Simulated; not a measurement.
**TiSi2: stress in a strained cell**

Aim: deform TiSi2 (equal xx and yy strain of -2 %) and compute stress, forces and field gradients with LAPW, PAW and all-electron datasets made for the crystal.

Computed with an electronic-structure code (DFT PBEsol, scalar-relativistic, unless a step's input says otherwise).

## Step 1: The structure to begin with

It takes space group Fddd (No. 70, orthorhombic). Conventional cell: a = 4.773 Å, b = 8.236 Å, c = 8.523 Å, α = 90.00°, β = 90.00°, γ = 90.00°. Around Ti (site symmetry 222) lie 10 Si at 2.54 to 2.75 Å. Si (site symmetry 2) is surrounded by 5 Ti at 2.54 to 2.75 Å and 5 Si at 2.54 to 2.75 Å.

Coordinates:

```xyz
6
Lattice="0.0000 4.1180 4.2615 2.3865 0.0000 4.2615 2.3865 4.1180 0.0000" Properties=species:S:1:pos:R:3 pbc="T T T"
Ti    3.5797    6.1770    6.3922
Ti    2.3865    4.1180    4.2615
Si    1.1932    0.6836    2.1307
Si    1.1932    3.4344    2.1307
Si    2.3865    1.3754    4.2615
Si    2.3865    6.8606    4.2615
```

Atoms are numbered in the order of the input: Ti1, Ti2, Si3, Si4, Si5, Si6.

## Step 2: After the deformation

Space group Fddd before, Fddd after.

## Step 3: All-electron LAPW

input.yaml

```yaml
crystal:
  lattice:
    - [0.0, 4.03564, 4.2615]
    - [2.33877, 0.0, 4.2615]
    - [2.33877, 4.03564, 0.0]
  atoms:
    - { symbol: Ti, position: [0.75, 0.75, 0.75] }
    - { symbol: Ti, position: [0.5, 0.5, 0.5] }
    - { symbol: Si, position: [0.083, 0.417, 0.083] }
    - { symbol: Si, position: [0.417, 0.083, 0.417] }
    - { symbol: Si, position: [0.167, 0.833, 0.167] }
    - { symbol: Si, position: [0.833, 0.167, 0.833] }
kpoints:
  mp_grid: { grid: [8, 8, 8] }
  band_path:
    path:
      - [0.0, 0.0, 0.0]
      - [0.5, 0.0, 0.5]
      - [1.0, 0.5, 0.5]
      - [0.5, 0.5, 0.0]
      - [0.0, 0.0, 0.0]
      - [0.0, 0.409262582, 0.409262582]
      - [1.0, 0.590737418, 0.590737418]
      - [1.0, 0.5, 0.5]
      - [0.5, 0.0, 0.5]
    npoints: 5
scf:
  occupations: { method: fermi_dirac, width: 0.08 }
hamiltonian:
  xc: pbesol
  pseudopotentials: { kind: all_electron, lapw: { basis_error: 0.0005 } }
output:
  forces: true
  stress: true
  eigenvalues: true
```

Command:

```sh
dft run input.yaml --threads 2 --pin off --max-ram 8192MiB --backend cpu --events-out ev --progress --plain --runs-dir out
```

Standard output:

```text
LAPW: plane waves up to 8.340 Å⁻¹, error target 5.0e-4 eV per atom; small_component_spin mean_spin; Si in spheres of 1.142 Å, 12 of its electrons in bands, Dirac shells []; Ti in spheres of 1.379 Å, 12 of its electrons in bands, Dirac shells []
Engine: dft
Pseudopotentials: kind: all_electron
Pseudopotential: Ti, LAPW, valence charge 12, Koelling and Harmon's equation, gaussian nucleus
Pseudopotential: Si, LAPW, valence charge 12, Koelling and Harmon's equation, gaussian nucleus
Functional definition: PBEsol
  exchange = pbesol_x
  correlation = pbesol_c
Crystal: 6 atoms, lattice volume = 80.444 Å³
Basis set: ecut = 265.0366888751458 eV, 783 PW (Γ), FFT grids on a1−a2, a2, a3, exchange–correlation at level 2
Bands: 44, of which v1, the nominal top of the filled ones, is band 36 counted from 1 (35 counted from 0)
Symmetry: 8 space group operations
Space group: Fddd (ITA 70), of the structure as read, at distance tolerance 4.3e-5 Å
k-points: 95 of 512
Non-local potential: Ti, projectors of the file, none
Non-local potential: Si, projectors of the file, none
Initial density: superposition of atomic densities (chi_scale 0.1, normalization cell, long waves kept (reshape's long-wave potential 0.00 eV rms))
Initial wavefunctions: plane waves of lowest kinetic energy (no species holds an atomic orbital)
Functional: x = pbesol(κ = 0.804, μ = 0.12345679012345678), c = pbesol(β = 0.046)
iter 1 solved again at ethr=1.07e-3 eV; its pass at ethr=1.00e-1 eV (dr2=7.69e-1 eV) is discarded
SCF iter   1: F=—  HF=-77931.471387 eV  |F-HF|=—  |Δ(HF+E_count)|=         —  Δρ=2.76e-2  dr2=7.70e-1  ethr=1.07e-3  ⟨swp⟩=2.1  Hψ=28540  notcnv=0
preconditioner: auto → Kerker (q_TF=auto, 2.678 Å⁻¹)  [metal: Δε(μ)=0.062 eV  Ē_g=7.122 eV  σ=0.080 eV  W_gap=0.19  n_scr=16 (ndim 8)  ℏωp=20.3 eV  f_vac=0.000  D(μ)=1.86/eV (n_scr^D=12)]
SCF iter   2: F=—  HF=-77931.188557 eV  |F-HF|=—  |Δ(HF+E_count)|=   2.83e-1  Δρ=2.05e-2  dr2=6.72e-1  ethr=1.07e-3  ⟨swp⟩=2.0  Hψ=12449  notcnv=0
iter 3 solved again at ethr=8.50e-5 eV; its pass at ethr=9.33e-4 eV (dr2=6.12e-2 eV) is discarded
SCF iter   3: F=—  HF=-77931.064038 eV  |F-HF|=—  |Δ(HF+E_count)|=   1.25e-1  Δρ=9.77e-3  dr2=6.10e-2  ethr=8.50e-5  ⟨swp⟩=2.0  Hψ=21009  notcnv=0
SCF iter   4: F=—  HF=-77930.990177 eV  |F-HF|=—  |Δ(HF+E_count)|=   7.39e-2  Δρ=3.86e-3  dr2=1.74e-2  ethr=8.47e-5  ⟨swp⟩=2.8  Hψ=12507  notcnv=0
SCF iter   5: F=—  HF=-77930.984764 eV  |F-HF|=—  |Δ(HF+E_count)|=         —  Δρ=4.29e-4  dr2=1.11e-4  ethr=2.41e-5  ⟨swp⟩=3.0  Hψ=12133  notcnv=0
the basis was enlarged: its passes take 641.0 KiB over the memory plan, 2 of 2 planned eigensolver slots
SCF iter   6: F=—  HF=-77930.984674 eV  |F-HF|=—  |Δ(HF+E_count)|=   8.98e-5  Δρ=1.99e-4  dr2=4.00e-5  ethr=1.55e-7  ⟨swp⟩=3.0  Hψ=12467  notcnv=0
SCF iter   7: F=—  HF=-77930.984665 eV  |F-HF|=—  |Δ(HF+E_count)|=   8.52e-6  Δρ=3.41e-5  dr2=7.22e-7  ethr=5.55e-8  ⟨swp⟩=2.1  Hψ=11765  notcnv=0
SCF iter   8: F=—  HF=-77930.984665 eV  |F-HF|=—  |Δ(HF+E_count)|=   2.52e-7  Δρ=9.44e-6  dr2=1.18e-7  ethr=1.00e-9  ⟨swp⟩=2.9  Hψ=11931  notcnv=0
SCF iter   9: F=-77930.984665 eV  HF=-77930.984665 eV  |F-HF|=3.83e-8  |Δ(HF+E_count)|=   1.72e-8  Δρ=4.16e-6  dr2=2.73e-8  ethr=1.64e-10  ⟨swp⟩=2.0  Hψ=11755  notcnv=0
SCF 1 converged in 9 iterations: F = -77930.984665 eV  dr2 = 2.73e-8
NSCF: frozen V_eff on 41 k-points
SCF converged after 9 iterations
Free energy (F): -77930.984665 eV
Harris-Foulkes:  -77930.984665 eV  (|F-HF|=3.83e-8)
Internal energy: -77930.941526 eV  (E = F + TS)
E sigma→0 (E₀):  -77930.963096 eV
Entropy (-TS):   -0.043139 eV (-7.190 meV/atom)
Fermi energy:    14.605753 eV
--- Per-component energies (eV) ---
  E_band       = -2887.114165
  E_kinetic    = 78459.035162
  E_xc         = -4467.395638
  E_electrostatic = -151922.581050  (all electrons and nuclei)
  E_smearing   = -0.043139  (= −TS)
  E_closure    = 0.000000  (closes the sum)
  E_atoms      = -77889.553484  (free atoms, spherical and without spin; not in F)
  Σ components = -77930.984665   (vs F -77930.984665, Δ=0.00e0)
  Basis errors (estimates in eV, not in F): energy 1.5e-4 per atom: plane waves 1.3e-4 (6.6e-5 summed), levels above the bands 5.4e-24, relativity 4.0e-9, radial functions 2.4e-5, core shells 1.0e-7; eigenvalues (radial functions only) 7.5e-7; not estimated: angular momenta, meshes, grids; target (lapw.basis_error) 5.0e-4; muffin-tin radii Si 1.142 Å, Ti 1.379 Å
--- Forces (eV/Å), atoms counted from 1 ---
  atom   1  Ti    -0.00000000     0.00000000     0.00000000
  atom   2  Ti     0.00000000     0.00000000     0.00000000
  atom   3  Si     0.00000000     0.21554462     0.00000000
  atom   4  Si     0.00000000    -0.21554462     0.00000000
  atom   5  Si     0.00000000    -0.21554462     0.00000000
  atom   6  Si     0.00000000     0.21554462     0.00000000
  max |Σ_I F_I| component: 2.78e-17 eV/Å
--- Stress (GPa, compression-positive) ---
        6.829118       0.000000       0.000000
        0.000000       5.920240       0.000000
        0.000000       0.000000      -0.050517
  P = ⅓ Tr σ = 4.2329 GPa (42.329 kbar)
--- Band table (eV; the first three rows and the last of 95) ---
  k-point 0: bands = ["-118.8701", "-118.8693", "-118.8687", "-118.8680", "-75.1721", "-75.1697", "-75.1620", "-75.1618", "-75.1616", "-75.1595", "-75.1584", "-75.1580", "-75.1243", "-75.1234", "-75.1220", "-75.1218", "-41.2525", "-41.2176", "-17.8037", "-17.7500", "-17.6736", "-17.6573", "-17.6509", "-17.6198", "1.7623", "7.5188", "9.0292", "9.0821", "9.5794", "10.6007", "10.9365", "11.7894", "12.1944", "12.7713", "12.9571", "13.1431", "13.6033", "16.6686", "17.9881", "18.0696", "18.1335", "18.3073", "18.4312", "18.5230"]
  k-point 1: bands = ["-118.8701", "-118.8693", "-118.8687", "-118.8681", "-75.1718", "-75.1697", "-75.1622", "-75.1618", "-75.1614", "-75.1598", "-75.1583", "-75.1581", "-75.1242", "-75.1234", "-75.1221", "-75.1219", "-41.2514", "-41.2185", "-17.8022", "-17.7506", "-17.6796", "-17.6575", "-17.6482", "-17.6204", "1.9359", "7.3619", "8.2193", "8.9415", "9.8954", "10.7539", "11.1102", "11.8510", "12.2457", "12.6708", "13.2044", "13.3630", "13.5876", "16.4881", "17.7772", "17.8743", "18.0203", "18.2165", "18.3130", "18.4915"]
  k-point 2: bands = ["-118.8699", "-118.8693", "-118.8687", "-118.8682", "-75.1712", "-75.1693", "-75.1631", "-75.1615", "-75.1612", "-75.1603", "-75.1582", "-75.1582", "-75.1239", "-75.1233", "-75.1223", "-75.1221", "-41.2486", "-41.2212", "-17.7993", "-17.7511", "-17.6940", "-17.6566", "-17.6439", "-17.6212", "2.4408", "6.9083", "7.1556", "8.7843", "9.7262", "10.5765", "11.5063", "11.7788", "12.8081", "13.1753", "13.3643", "13.5995", "14.2105", "16.0245", "17.3957", "17.4379", "17.6653", "17.7533", "18.4412", "18.9269"]
  k-point 94: bands = ["-118.8694", "-118.8694", "-118.8687", "-118.8687", "-75.1674", "-75.1674", "-75.1649", "-75.1649", "-75.1613", "-75.1613", "-75.1578", "-75.1578", "-75.1239", "-75.1239", "-75.1220", "-75.1220", "-41.2349", "-41.2349", "-17.7331", "-17.7331", "-17.7261", "-17.7261", "-17.6251", "-17.6251", "3.7104", "3.7104", "9.4657", "9.4657", "9.8865", "9.8865", "11.4543", "11.4543", "13.0590", "13.0590", "13.5190", "13.5190", "15.2444", "15.2444", "18.0237", "18.0237", "18.2267", "18.2267", "18.3959", "18.3959"]
```

Wall time 68 s (2 threads of Arm Neoverse V1, shared host); peak memory 0.92 GiB.

In short: pressure 4.23 GPa; no gap; largest force 0.216 eV/Å.

## Step 4: PAW with frozen cores

input.yaml

```yaml
crystal:
  lattice:
    - [0.0, 4.03564, 4.2615]
    - [2.33877, 0.0, 4.2615]
    - [2.33877, 4.03564, 0.0]
  atoms:
    - { symbol: Ti, position: [0.75, 0.75, 0.75] }
    - { symbol: Ti, position: [0.5, 0.5, 0.5] }
    - { symbol: Si, position: [0.083, 0.417, 0.083] }
    - { symbol: Si, position: [0.417, 0.083, 0.417] }
    - { symbol: Si, position: [0.167, 0.833, 0.167] }
    - { symbol: Si, position: [0.833, 0.167, 0.833] }
kpoints:
  mp_grid: { grid: [8, 8, 8] }
scf:
  occupations: { method: fermi_dirac, width: 0.08 }
hamiltonian:
  xc: pbesol
  pseudopotentials: { kind: paw }
output:
  forces: true
  stress: true
  eigenvalues: true
  efg: { contact_densities: true }
```

Command:

```sh
dft run input.yaml --threads 2 --pin off --max-ram 8192MiB --backend cpu --events-out ev --progress --plain --runs-dir out
```

Standard output:

```text
[... 1 set-up line as earlier in the session ...]
Pseudopotentials: kind: paw
Pseudopotential: Ti, paw, valence charge 12, recommended cutoff 420 eV (normal)
Pseudopotential: Si, paw, valence charge 4, recommended cutoff 420 eV (normal)
[... 3 set-up lines as earlier in the session ...]
Crystal: 6 atoms, lattice volume = 80.444 Å³
Basis set: ecut = 420 eV, 1593 PW (Γ), exchange–correlation on 80×72×64 points (8 copies of the dense FFT grid, shifted against one another)
Bands: 26, of which v1, the nominal top of the filled ones, is band 20 counted from 1 (19 counted from 0)
[... 2 set-up lines as earlier in the session ...]
k-points: 95 of 512
Non-local potential: Ti, projectors of the file, l = 0: 3, l = 1: 2, l = 2: 3, l = 3: 1
Non-local potential: Si, projectors of the file, l = 0: 2, l = 1: 2, l = 2: 2
PAW form: soft (Blöchl's): semilocal exchange-correlation on the pseudo side does not see the compensation charge
PAW frozen core: Ti, regenerated for the run's functional, and the local potential with it (the file was generated under x = pbe(κ = 0.804, μ = 0.2195149727645171), c = pbe(β = 0.06672455060314922))
PAW frozen core: Si, regenerated for the run's functional, and the local potential with it (the file was generated under x = pbe(κ = 0.804, μ = 0.2195149727645171), c = pbe(β = 0.06672455060314922))
PAW one-centre angular grid: Ti, 590 points (default); XC on 64 Gauss nodes
PAW one-centre angular grid: Si, 110 points (default); XC on 64 Gauss nodes
Initial density: superposition of atomic densities (neutral atoms: chi_scale 0, normalization atom), corrected by the library's trained network
Initial wavefunctions: pseudopotential atomic-orbital guess
[... 1 set-up line as earlier in the session ...]
SCF iter   1: F=—  HF=-7437.760629 eV  |F-HF|=—  |Δ(HF+E_count)|=         —  Δρ=4.37e-3  dr2=2.36e-2  ethr=1.77e-3  ⟨swp⟩=6.2  Hψ=12413  notcnv=0  defer=1
preconditioner: auto → Kerker (q_TF=auto, 2.428 Å⁻¹)  [metal: Δε(μ)=0.022 eV  Ē_g=6.575 eV  σ=0.080 eV  W_gap=0.07  n_scr=16 (ndim 8)  ℏωp=20.3 eV  f_vac=0.000  D(μ)=2.01/eV (n_scr^D=12)]
SCF iter   2: F=—  HF=-7437.756559 eV  |F-HF|=—  |Δ(HF+E_count)|=   4.07e-3  Δρ=2.59e-3  dr2=7.96e-3  ethr=5.90e-5  ⟨swp⟩=1.0  Hψ=3232  notcnv=0
SCF iter   3: F=—  HF=-7437.754558 eV  |F-HF|=—  |Δ(HF+E_count)|=   2.00e-3  Δρ=2.50e-4  dr2=6.02e-5  ethr=1.99e-5  ⟨swp⟩=2.1  Hψ=3489  notcnv=0
SCF iter   4: F=—  HF=-7437.754544 eV  |F-HF|=—  |Δ(HF+E_count)|=   1.40e-5  Δρ=9.81e-5  dr2=7.66e-6  ethr=1.51e-7  ⟨swp⟩=2.2  Hψ=3874  notcnv=0
SCF iter   5: F=—  HF=-7437.754542 eV  |F-HF|=—  |Δ(HF+E_count)|=   1.41e-6  Δρ=2.24e-5  dr2=2.72e-7  ethr=1.91e-8  ⟨swp⟩=2.9  Hψ=4409  notcnv=0
SCF iter   6: F=-7437.754542 eV  HF=-7437.754542 eV  |F-HF|=8.38e-9  |Δ(HF+E_count)|=   2.69e-8  Δρ=3.49e-6  dr2=1.14e-8  ethr=2.50e-10  ⟨swp⟩=5.7  Hψ=9980  notcnv=0
SCF 1 converged in 6 iterations: F = -7437.754542 eV  dr2 = 1.14e-8
SCF converged after 6 iterations
Free energy (F): -7437.754542 eV
Harris-Foulkes:  -7437.754542 eV  (|F-HF|=8.38e-9)
Internal energy: -7437.711385 eV  (E = F + TS)
E sigma→0 (E₀):  -7437.732963 eV
Entropy (-TS):   -0.043157 eV (-7.193 meV/atom)
Fermi energy:    13.196054 eV
--- Per-component energies (eV) ---
  E_band       = -188.903766
  E_kinetic    = 725.879294
  E_local      = -1983.626185  (includes V_loc(G=0)·N_el)
  E_nonlocal   = 120.620750
  E_hartree    = 872.523536
  E_xc         = -423.025336
  E_vxc        = -444.685193  (∫ρ·V_xc dr)
  E_paw        = -4041.284576  (= ΣΔE_a)
  E_vpaw       = -352.134652  (= ΣTr[D̂ρ^β])
  E_aug_tail   = 0.000234  (compensation charges beyond the density's cutoff)
  E_ewald      = -2709.204112
  E_core_change = 0.405011  (= ΣΔE_core)
  E_smearing   = -0.043157  (= −TS)
  E_closure    = -0.000000  (closes the sum)
  Σ components = -7437.754542   (vs F -7437.754542, Δ=0.00e0)
--- Forces (eV/Å), atoms counted from 1 ---
  atom   1  Ti    -0.00000000     0.00000000     0.00000000
  atom   2  Ti     0.00000000     0.00000000     0.00000000
  atom   3  Si     0.00000000     0.21568490     0.00000000
  atom   4  Si     0.00000000    -0.21568490     0.00000000
  atom   5  Si     0.00000000    -0.21568490     0.00000000
  atom   6  Si     0.00000000     0.21568490     0.00000000
  max |Σ_I F_I| component: 2.78e-17 eV/Å
--- Stress (GPa, compression-positive) ---
        6.821698       0.000000       0.000000
        0.000000       5.915066       0.000000
        0.000000       0.000000      -0.028457
  P = ⅓ Tr σ = 4.2361 GPa (42.361 kbar)
--- PAW observables at the nuclei: V_zz in 10²¹ V/m², potentials from the cell's mean, atoms counted from 1 ---
  atom   1  Ti V_zz =    -0.785132   η = 0.3436   by run symmetry: allowed
            electrostatic potential = -2532.560892 V   contact ρ = 56636.074093 e/Å³
  atom   2  Ti V_zz =    -0.785132   η = 0.3436   by run symmetry: allowed
            electrostatic potential = -2532.560892 V   contact ρ = 56636.074093 e/Å³
  atom   3  Si V_zz =    -3.078302   η = 0.3510   by run symmetry: allowed
            electrostatic potential = -1365.383419 V   contact ρ = 12763.195115 e/Å³
  atom   4  Si V_zz =    -3.078302   η = 0.3510   by run symmetry: allowed
            electrostatic potential = -1365.383419 V   contact ρ = 12763.195115 e/Å³
  atom   5  Si V_zz =    -3.078302   η = 0.3510   by run symmetry: allowed
            electrostatic potential = -1365.383419 V   contact ρ = 12763.195115 e/Å³
  atom   6  Si V_zz =    -3.078302   η = 0.3510   by run symmetry: allowed
            electrostatic potential = -1365.383419 V   contact ρ = 12763.195115 e/Å³
--- Band table (eV; the first three rows and the last of 95) ---
  k-point 0: bands = ["-42.6613", "-42.6265", "-19.2116", "-19.1575", "-19.0805", "-19.0642", "-19.0587", "-19.0272", "0.3532", "6.1121", "7.6209", "7.6742", "8.1700", "9.1928", "9.5290", "10.3811", "10.7852", "11.3618", "11.5477", "11.7337", "12.1935", "15.2591", "16.5756", "16.6600", "16.7248", "16.8988"]
  k-point 1: bands = ["-42.6603", "-42.6274", "-19.2101", "-19.1581", "-19.0867", "-19.0644", "-19.0559", "-19.0278", "0.5269", "5.9549", "6.8112", "7.5338", "8.4865", "9.3456", "9.7020", "10.4421", "10.8373", "11.2614", "11.7950", "11.9536", "12.1778", "15.0784", "16.3680", "16.4648", "16.6114", "16.8072"]
  k-point 2: bands = ["-42.6575", "-42.6301", "-19.2072", "-19.1586", "-19.1012", "-19.0636", "-19.0515", "-19.0286", "1.0319", "5.5005", "5.7482", "7.3770", "8.3175", "9.1679", "10.0974", "10.3701", "11.3992", "11.7657", "11.9551", "12.1905", "12.8008", "14.6148", "15.9863", "16.0284", "16.2565", "16.3441"]
  k-point 94: bands = ["-42.6437", "-42.6437", "-19.1410", "-19.1410", "-19.1334", "-19.1334", "-19.0322", "-19.0322", "2.3019", "2.3019", "8.0577", "8.0577", "8.4785", "8.4785", "10.0464", "10.0464", "11.6499", "11.6499", "12.1093", "12.1093", "13.8343", "13.8343", "16.6139", "16.6139", "16.8178", "16.8178"]
```

It took 8.3 s on 2 threads of Arm Neoverse V1, shared host; peak memory 0.49 GiB.

Read from it: pressure 4.24 GPa; no gap; largest force 0.216 eV/Å; Vzz Ti1 -0.79 (η = 0.34), Si3 -3.08 (η = 0.35) (10²¹ V/m²).

(Part 1 of 2 ends here.)
